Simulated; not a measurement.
# CH5BN2: a spread of methods and bases, part 2 of 2

Gaussian basis; the settings change from run to run. Earlier steps stand in the parts before.

**7. B97/def2-mTZVPP**

This run has the search for lower states set to full.

Input file in.yaml:

```yaml
crystal:
  periodic: [false, false, false]
  atoms:
    - {symbol: B, position_ang: [-0.538099, 0.903828, -0.424192]}
    - {symbol: N, position_ang: [0.763940, 0.350105, -0.630863]}
    - {symbol: C, position_ang: [0.430096, -0.702400, 0.321981]}
    - {symbol: N, position_ang: [-0.891547, -0.116161, 0.513494]}
    - {symbol: H, position_ang: [-1.109556, 1.851861, -0.864610]}
    - {symbol: H, position_ang: [1.686504, 0.721989, -0.761457]}
    - {symbol: H, position_ang: [0.419966, -1.707135, -0.117078]}
    - {symbol: H, position_ang: [1.046892, -0.704084, 1.228587]}
    - {symbol: H, position_ang: [-1.719798, -0.644404, 0.717039]}
basis:
  gaussian: {orbitals: def2-mTZVPP}
hamiltonian: {xc: {name: B97}}
scf: {lower_state_search: full}
```

On the command line:

```sh
$ dft run in.yaml --threads 2 --pin off --events-out ev --progress --plain --max-ram 4352MiB
```

Log, shortened:

```text
Functional definition: B97
  name "B97"
  cite "Becke, J. Chem. Phys. 107, 8554 (1997) doi:10.1063/1.475007"
[...]
      + integral(e_c_pw_opposite_spin*poly(b97_u_opposite, cos0, cos1, cos2))
956 factors; their error is unknown
[...]
mean field -4775.45293492 eV, -175.4946584399 hartree, gradient 5.6e-5 eV, S^2 0.000000; 0 other end points of the search recorded, 0 dependent functions left out
reference -4775.45295766 eV, -175.4946592756 hartree; 15, 15 occupied and 96, 96 virtual orbitals, 956 factors
Total energy: -4775.45295766 eV, -175.4946592756 hartree
```

Wall time 2.5 s (2 threads of Arm Neoverse V2, shared host).

**8. r2SCANh/ANO-RCC-VTZP**

Options: unrestricted orbitals, atoms shaken by 0.03 Å, D4 dispersion.

Input file in.yaml:

```yaml
crystal:
  periodic: [false, false, false]
  atoms:
    - {symbol: B, position_ang: [-0.604971, 0.840892, -0.455507]}
    - {symbol: N, position_ang: [0.728892, 0.364790, -0.589429]}
    - {symbol: C, position_ang: [0.452791, -0.735184, 0.342484]}
    - {symbol: N, position_ang: [-0.904915, -0.147873, 0.548799]}
    - {symbol: H, position_ang: [-1.113460, 1.878049, -0.903430]}
    - {symbol: H, position_ang: [1.690788, 0.689365, -0.751416]}
    - {symbol: H, position_ang: [0.420806, -1.715369, -0.085711]}
    - {symbol: H, position_ang: [1.072909, -0.676683, 1.262885]}
    - {symbol: H, position_ang: [-1.708026, -0.600446, 0.731435]}
basis:
  gaussian: {orbitals: ANO-RCC-VTZP}
magnetization: {spin_polarized: true, initial_magnetization: 0}
hamiltonian: {xc: {name: r2SCANh}, dispersion: d4}
output: {forces: true}
```

The command is unchanged.

Log, shortened:

```text
Functional definition: r2SCANh
  name "r2SCANh"
  cite "Bursch, Neugebauer, Ehlert & Grimme, J. Chem. Phys. 156, 134105 (2022) doi:10.1063/5.0086040"
  cite "Furness, Kaplan, Ning, Perdew & Sun, J. Phys. Chem. Lett. 11, 8208 (2020) doi:10.1021/acs.jpclett.0c02405"
  cite "Furness, Kaplan, Ning, Perdew & Sun, J. Phys. Chem. Lett. 11, 9248 (2020) doi:10.1021/acs.jpclett.0c03077"
  parent r2scan
[...]
1240 factors; their error is unknown
[...]
mean field -4776.27300111 eV, -175.5247953167 hartree, gradient 3.1e-5 eV, S^2 0.000000; 0 other end points of the search recorded, 0 dependent functions left out
[...]
reference -4776.27301762 eV, -175.5247959234 hartree; 15, 15 occupied and 175, 175 virtual orbitals, 1240 factors
Total energy: -4776.30663842 eV, -175.5260314649 hartree
Relativity: scalar
Atom 0 at    -0.604971     0.840892    -0.455507 Å, force     0.425960     1.179164     0.437251 eV/Å
Atom 1 at     0.728892     0.364790    -0.589429 Å, force     1.627417    -0.531859    -0.444906 eV/Å
Atom 2 at     0.452791    -0.735184     0.342484 Å, force    -0.770072     1.757225     0.875754 eV/Å
Atom 3 at    -0.904915    -0.147873     0.548799 Å, force     2.848349     1.884140    -1.209996 eV/Å
Atom 4 at    -1.113460     1.878049    -0.903430 Å, force     0.119848    -1.115637     0.318316 eV/Å
Atom 5 at     1.690788     0.689365    -0.751416 Å, force    -1.245749    -0.131735    -0.018414 eV/Å
Atom 6 at     0.420806    -1.715369    -0.085711 Å, force     0.198417    -0.636122    -0.293747 eV/Å
Atom 7 at     1.072909    -0.676683     1.262885 Å, force    -0.320657    -0.279912    -0.495205 eV/Å
Atom 8 at    -1.708026    -0.600446     0.731435 Å, force    -2.883513    -2.125264     0.830946 eV/Å
Dipole moment:     0.166980    -0.258308     0.067858 e Å
```

Run time: 13 s. Hardware: 2 threads of Arm Neoverse V2, shared host; peak memory 0.61 GiB.

Largest force 3.677 eV/Å, dipole 1.51 D, ⟨S²⟩ 0.000.

**9. wB97M-V/x2c-TZVPPall**

Options: coordinates scaled by 0.92.

Input file in.yaml:

```yaml
crystal:
  periodic: [false, false, false]
  atoms:
    - {symbol: B, position_ang: [-0.495051, 0.831522, -0.390257]}
    - {symbol: N, position_ang: [0.702825, 0.322097, -0.580394]}
    - {symbol: C, position_ang: [0.395688, -0.646208, 0.296223]}
    - {symbol: N, position_ang: [-0.820223, -0.106868, 0.472414]}
    - {symbol: H, position_ang: [-1.020792, 1.703712, -0.795441]}
    - {symbol: H, position_ang: [1.551584, 0.664230, -0.700541]}
    - {symbol: H, position_ang: [0.386369, -1.570564, -0.107711]}
    - {symbol: H, position_ang: [0.963141, -0.647757, 1.130300]}
    - {symbol: H, position_ang: [-1.582214, -0.592852, 0.659676]}
basis:
  gaussian: {orbitals: x2c-TZVPPall}
hamiltonian: {xc: {name: wB97M-V}}
output: {forces: true}
```

Launched as before.

Log, shortened:

```text
Functional definition: wB97M-V
  name "wB97M-V"
  cite "Mardirossian & Head-Gordon, J. Chem. Phys. 144, 214110 (2016) doi:10.1063/1.4952647"
  cite "Becke, J. Chem. Phys. 107, 8554 (1997) doi:10.1063/1.475007"
  cite "Vydrov & Van Voorhis, J. Chem. Phys. 133, 244103 (2010) doi:10.1063/1.3521275"
  # Of w^i u^j: cxij and so on, Table III.
[...]
  gx(w, u) = 1 - cx + cx01*u + cx10*w
  gss(w, u) = css00 + css04*u^4 + css10*w + css20*w^2 + css43*w^4*u^3
  gos(w, u) = cos00 + cos10*w + (cos20 + cos21*u)*w^2 + (cos60 + cos61*u)*w^6
[...]
      + integral(e_c_pw_mod_opposite_spin*gos(b97_w_opposite, b97_u_opposite)) + vv10(b, c)
955 factors; their error is unknown
250 factors; integrals over basis functions are off by at most 7.1e-6 eV
[...]
Total energy: -4775.32249182 eV, -175.4898647444 hartree
Relativity: scalar
Atom 0 at    -0.495051     0.831522    -0.390257 Å, force    -2.630171     4.364025    -2.027574 eV/Å
Atom 1 at     0.702825     0.322097    -0.580394 Å, force     3.186607     0.383870    -3.827322 eV/Å
Atom 2 at     0.395688    -0.646208     0.296223 Å, force     1.593400    -2.643018     1.227764 eV/Å
Atom 3 at    -0.820223    -0.106868     0.472414 Å, force    -3.371144    -0.079153     3.684910 eV/Å
Atom 4 at    -1.020792     1.703712    -0.795441 Å, force    -1.368746     2.270802    -1.054827 eV/Å
Atom 5 at     1.551584     0.664230    -0.700541 Å, force     4.417019     1.732510    -0.946963 eV/Å
Atom 6 at     0.386369    -1.570564    -0.107711 Å, force     0.033774    -3.505187    -1.340603 eV/Å
Atom 7 at     0.963141    -0.647757     1.130300 Å, force     2.182109    -0.171049     3.048361 eV/Å
Atom 8 at    -1.582214    -0.592852     0.659676 Å, force    -4.042847    -2.352801     1.236253 eV/Å
Dipole moment:     0.149452    -0.247973     0.115319 e Å
```

Wall time 8 s (2 threads of Arm Neoverse V2, shared host); peak memory 0.48 GiB.

Largest force 5.484 eV/Å, dipole 1.50 D.

**10. CCSD(T)/6-31G**

Options: the search for lower states set to off.

Input file in.yaml:

```yaml
crystal:
  periodic: [false, false, false]
  atoms:
    - {symbol: B, position_ang: [-0.538099, 0.903828, -0.424192]}
    - {symbol: N, position_ang: [0.763940, 0.350105, -0.630863]}
    - {symbol: C, position_ang: [0.430096, -0.702400, 0.321981]}
    - {symbol: N, position_ang: [-0.891547, -0.116161, 0.513494]}
    - {symbol: H, position_ang: [-1.109556, 1.851861, -0.864610]}
    - {symbol: H, position_ang: [1.686504, 0.721989, -0.761457]}
    - {symbol: H, position_ang: [0.419966, -1.707135, -0.117078]}
    - {symbol: H, position_ang: [1.046892, -0.704084, 1.228587]}
    - {symbol: H, position_ang: [-1.719798, -0.644404, 0.717039]}
basis:
  gaussian: {orbitals: 6-31G}
hamiltonian: {xc: {name: HF}}
correlation: {method: ccsd_t}
scf: {lower_state_search: off}
```

Same command.

Log, shortened:

```text
Functional definition: HF
  name "HF"
  cite "Fock, Z. Phys. 61, 126 (1930) doi:10.1007/BF01340294"
  parent pbe
[...]
677 factors; integrals over basis functions are off by at most 2.1e-4 eV
[...]
mean field -4742.90541249 eV, -174.2985590522 hartree, gradient 9.1e-7 eV, S^2 0.000000; 0 other end points of the search recorded, 0 dependent functions left out
4 core orbitals not correlated: weight in the atoms' cores, before any rotation towards them, 1.000 or more for the frozen orbitals, at most 0.000 for the correlated occupied ones
reference -4742.90541249 eV, -174.2985590522 hartree; 11, 11 occupied and 31, 31 virtual orbitals, 677 factors
second order -9.61547942 eV of doubles, -0.00000000 eV of singles
cycle   1  -10.04177303 eV  change   -4.3e-1 eV  update   8.8e-2
[...]
cycle   9  -10.49675896 eV  change    2.3e-6 eV  update   5.9e-6
perturbative correction -0.27647229 eV, -0.0101601694 hartree
Total energy: -4753.67864374 eV, -174.6944679983 hartree
Checks for a lower state left out: stability, starts, cluster_reference, orbital_swaps, neighbouring_geometries, increment
```

It took 0.4 s on 2 threads of Arm Neoverse V2, shared host.

T1 0.016.

**11. The runs in one table**

```
                level  charge  multiplicity               geometry  functions  energy (eV)   time
PBE-QIDH/ANO-RCC-VTZP       1             2                relaxed        190    -4763.722   35 s
  LC-wPBE/aug-cc-pVTZ       1             2  relaxed, point charge        299    -4761.482   13 s
     SVWN5/def2-TZVPD       0             1                 shaken        193    -4727.672  1.6 s
      HF/x2c-TZVPPall       0             1                relaxed        194    -4749.238    2 s
        wPBEh/cc-pVDZ       0             1                 shaken         81    -4763.873  1.1 s
      B97/def2-mTZVPP       0             1                relaxed        111    -4775.453  2.5 s
 r2SCANh/ANO-RCC-VTZP       0             1                 shaken        190    -4776.307   13 s
 wB97M-V/x2c-TZVPPall       0             1                 scaled        194    -4775.322    8 s
        CCSD(T)/6-31G       0             1                relaxed         46    -4753.679  0.4 s
```

**12. Outcome**

The summary covers parts 1 to 2.

```
                                         quantity                        value
                                             runs                            9
                                         quickest         CCSD(T)/6-31G, 0.4 s
                                          slowest  PBE-QIDH/ANO-RCC-VTZP, 35 s
spread of total energies, same state and geometry                      26.2 eV
```

PBE-QIDH/ANO-RCC-VTZP took 88 times as long as CCSD(T)/6-31G. The jobs differ in tasks and options as well as level. Total energies at one charge and spin differ by 26 eV between levels, so only differences within one level mean anything. At the PBE0-D4/def2-TZVP geometry and in the same state, runs without warnings or point charges leave forces up to 0.73 eV/Å (HF/x2c-TZVPPall), against 20.1 eV/Å where the atoms were moved.
